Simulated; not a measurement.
**ZrZnF6 and its elements: formation energy from the elements from a Python script**

The task is a formation energy from the elements, for ZrZnF6 and its elements.


All numbers are computed with the Python package of the program. Level of theory: DFT PBEsol, plane waves, PAW.

### Step 1. The structure

ZrZnF6 Fm-3m: The structure is cubic, space group Fm-3m (No. 225). The conventional cell has a = 8.058 Å, b = 8.058 Å, c = 8.058 Å, α = 90.00°, β = 90.00°, γ = 90.00°. Zr (site symmetry m-3m) is surrounded by 6 F at 2.01 Å. Zn (site symmetry m-3m) has 6 F at 2.02 Å as nearest neighbours. F (site symmetry 4mm) is surrounded by 1 Zr at 2.01 Å and 1 Zn at 2.02 Å.

Zr P6_3/mmc: The structure is hexagonal, space group P6_3/mmc (No. 194). The conventional cell has a = 3.232 Å, b = 3.232 Å, c = 5.147 Å, α = 90.00°, β = 90.00°, γ = 120.00°. Zr (site symmetry -6m2) is surrounded by 12 Zr at 3.18 to 3.23 Å.

Zn P6_3/mmc: Symmetry: P6_3/mmc, No. 194, hexagonal system. The conventional cell has a = 2.670 Å, b = 2.670 Å, c = 4.966 Å, α = 90.00°, β = 90.00°, γ = 120.00°. Around Zn (site symmetry -6m2) lie 12 Zn at 2.67 to 2.92 Å.

F in a box: It takes space group Pmmm (No. 47, orthorhombic). The conventional cell has a = 9.000 Å, b = 9.500 Å, c = 10.000 Å, α = 90.00°, β = 90.00°, γ = 90.00°. F (site symmetry mm2) is surrounded by 1 F at 1.42 Å.

The script holds or builds the structure itself.

### Step 2. Script

The input, formation_zrznf6.py:

```python
"""Heat of formation of ZrZnF6 at zero temperature, after relaxing atoms and volume at fixed cell shape."""

from collections import Counter
import logging
import sys
import warnings

import dft as az
from ase import Atoms
import numpy as np

logging.basicConfig(stream=sys.stdout, format="%(levelname)s %(message)s")
log = logging.getLogger("calc")
log.setLevel(logging.INFO)

GASES = {"F2"}


def solve(name, crystal):
    calc = crystal.calculation()
    calc = calc.functional(az.Functional.PBESOL)
    calc = calc.basis(17 * az.Ha)
    calc = calc.kpoints(spacing=0.3)
    calc = calc.occupations("gaussian", width=0.02)
    calc = calc.stress()
    if name in GASES:
        return calc.kpoints(1, 1, 1).relax(force_tolerance=0.03, max_steps=60).run()
    calc = calc.relax(force_tolerance=0.03, max_steps=60, fix_cell=["shape"])
    return calc.run()


def counts(outcome):
    return Counter(site.symbol for site in outcome.lattice.sites)

def formation_energy(outcome, mu):
    n = counts(outcome)
    return (outcome.report["energy_sigma0_ev"] - sum(k * mu[element] for element, k in n.items())) / sum(n.values())


def volume_per_atom(outcome):
    return abs(np.linalg.det(outcome.lattice.cell_ang)) / len(outcome.lattice.sites)

warnings.simplefilter("ignore", az.DeckWarning)

phases = {}
atoms = Atoms(
    ["Zr", "Zn", "F", "F", "F", "F", "F", "F"],
    scaled_positions=[
        [0.0, 0.0, 0.0],
        [0.5, 0.5, 0.5],
        [0.75013986, 0.24986014, 0.24986014],
        [0.24986014, 0.75013986, 0.75013986],
        [0.24986014, 0.75013986, 0.24986014],
        [0.75013986, 0.24986014, 0.75013986],
        [0.24986014, 0.24986014, 0.75013986],
        [0.75013986, 0.75013986, 0.24986014],
    ],
    cell=[
        [0.0, 4.0288961, 4.0288961],
        [4.0288961, 0.0, 4.0288961],
        [4.0288961, 4.0288961, 0.0],
    ],
    pbc=True,
)
zrznf6 = az.Crystal.from_ase(atoms)
phases["ZrZnF6"] = zrznf6
zr = (
    az.Lattice.from_parameters(3.232, 3.232, 5.147, alpha=90.0, beta=90.0, gamma=120.0)
    .atom("Zr", [1 / 3, 2 / 3, 0.25])
    .atom("Zr", [2 / 3, 1 / 3, 0.75])
)
phases["Zr"] = zr
zn = (
    az.Lattice.from_parameters(2.67, 2.67, 4.966, alpha=90, beta=90, gamma=120)
    .space_group(194)
    .atom("Zn", [1 / 3, 2 / 3, 0.25])
)
phases["Zn"] = zn
f2 = (
    az.Lattice.orthorhombic(9.0, 9.5, 10.0)
    .space_group(47, hermann_mauguin="Pmmm")
    .atom("F", [0.5, 0.5, 0.429])
)
phases["F2"] = f2

done = {}
for name, crystal in phases.items():
    done[name] = solve(name, crystal)
    log.info(f"{name}: {done[name].report['energy_sigma0_ev']:.4f} eV, {len(done[name].lattice.sites)} atoms")

# chemical potentials of the elements at zero temperature
references = {"Zr": "Zr", "Zn": "Zn", "F": "F2"}
mu = {element: done[name].report["energy_sigma0_ev"] / len(done[name].lattice.sites) for element, name in references.items()}

target = done["ZrZnF6"]
heat = formation_energy(target, mu)
n = counts(target)
print("cell content:", dict(n), " volume", round(volume_per_atom(target), 3), "A^3/atom")
print("formation energy", round(heat, 4), "eV/atom,", round(heat * sum(n.values()), 4), "eV per cell")
print("bound against the elements" if heat < 0 else "unbound against the elements")
# no correction for the overbinding of the gas molecule is applied
```

### Step 3. The run

Launch:

```bash
> python formation_zrznf6.py
```

What it wrote:

```text
INFO ZrZnF6: -12221.0603 eV, 8 atoms
INFO Zr: -8257.2662 eV, 2 atoms
INFO Zn: -6561.8274 eV, 2 atoms
INFO F2: -1595.3001 eV, 2 atoms
cell content: {<Element.ZR: 'Zr'>: 1, <Element.ZN: 'Zn'>: 1, <Element.F: 'F'>: 6}  volume 16.3 A^3/atom
formation energy -3.2017 eV/atom, -25.6133 eV per cell
bound against the elements
```

It took 29 s on 1 thread of Arm Neoverse V2, shared host; peak memory 0.69 GiB.

Lines on the test bed's own set-up are left out of the output.

### Step 4. The engine's runs

One row for each of the 4 runs:

```csv
run,system,space group at the end,k spacing,k mesh,energy (eV/atom),from the elements (meV/atom),pressure (GPa),SCF cycles in all,CPU time (s)
1,ZrZnF6 (8 atoms),Fm-3m,0.3,not set,-1527.6325,-3201.7,0.03,23,11
2,Zr (2 atoms),P6_3/mmc,0.3,not set,-4128.6331,0.0,0.00,32,5.2
3,Zn (2 atoms),P6_3/mmc,0.3,not set,-3280.9137,0.0,-0.03,26,5
4,F (2 atoms),Pmmm,not set,"[1, 1, 1]",-797.6500,0.0,0.00,17,6.7
```

Energies are extrapolated to zero smearing width, as in the script. Totals carry meaning only in balanced differences at one level of theory.

### Step 5. The relaxation of run 1, step by step

Step by step:

```csv
step,E - E(step 1) (eV/cell),largest force component (eV/Å),pressure (GPa),volume (Å³)
1,0.0000,0.1700,-0.55,130.79
2,-0.0033,0.0135,0.09,130.29
3,-0.0033,0.0047,0.04,130.40
4,-0.0033,0.0047,0.03,130.40
```

Step 1 is the start. Step 4 repeats the geometry before it on a plane-wave basis chosen anew for that cell, so its energy need not be comparable with the rows above.

Lengths and angles in the start's conventional setting:

|  | before | after | change |
| --- | --- | --- | --- |
| a (Å) | 8.058 | 8.050 | -0.1 % |
| b (Å) | 8.058 | 8.050 | -0.1 % |
| c (Å) | 8.058 | 8.050 | -0.1 % |
| volume (Å³/atom) | 16.35 | 16.30 | -0.3 % |
| shortest distance (Å) | 2.013 | 2.006 | -0.3 % |
| space group (0.01 Å) | Fm-3m | Fm-3m | same |

Forces and stress were held to the start's 48 operations: a distortion of lower symmetry was not tested.

### Step 6. Path of the relaxation of run 3

Step by step:

| step | energy from step 1 (eV/cell) | largest force component (eV/Å) | pressure (GPa) | volume (Å³) |
| --- | --- | --- | --- | --- |
| 1 | 0.0000 | 0.0000 | -5.81 | 30.66 |
| 2 | -0.0422 | 0.0000 | -1.47 | 28.90 |
| 3 | -0.0445 | 0.0000 | 0.26 | 28.35 |
| 4 | -0.0445 | 0.0000 | 0.00 | 28.43 |
| 5 | -0.0439 | 0.0000 | -0.03 | 28.43 |

Step 1 is the start. Step 5 repeats the geometry before it on a plane-wave basis chosen anew for that cell, so its energy need not be comparable with the rows above.

|  | before | after | change |
| --- | --- | --- | --- |
| a (Å) | 2.670 | 2.604 | -2.5 % |
| b (Å) | 2.670 | 2.604 | -2.5 % |
| c (Å) | 4.966 | 4.842 | -2.5 % |
| volume (Å³/atom) | 15.33 | 14.21 | -7.3 % |
| shortest distance (Å) | 2.670 | 2.604 | -2.5 % |
| space group (0.01 Å) | P6_3/mmc | P6_3/mmc | same |

The run keeps the 24 symmetry operations of the start, so it could not have lowered the symmetry.

### Step 7. What came out

| quantity | value |
| --- | --- |
| runs compared | 4 |
| energy of ZrZnF6 (run 1) from the elements | -3202 meV/atom |

In words: ZrZnF6 lies 3202 meV/atom below its elements, which says nothing yet of competing compounds. In run 1, over 2 moves the cell shrank by 0.3 % in volume, and the space group stayed Fm-3m. In run 3, the volume shrank by 7.3 % over 3 moves, and the space group stayed P6_3/mmc. Notes:
- Spin is left out of this run.
- For the metals among these cells the mesh is coarse, so their volumes and pressures are rough.
- The program warned that this SCF threshold is loose for forces or stresses.
- Atoms and volume are relaxed with the cell's shape held, which in cells of lower than cubic symmetry can hide stresses and shift volumes.
- The compound is the structure given, not necessarily its lowest; energies are at zero temperature, with no correction for gases. A semilocal functional's error on such energies is often 0.05 to 0.1 eV an atom, and 0.1 to 0.3 eV against gases such as O2 or F2. Whether this is the phase that is stable at ambient conditions was not tested.
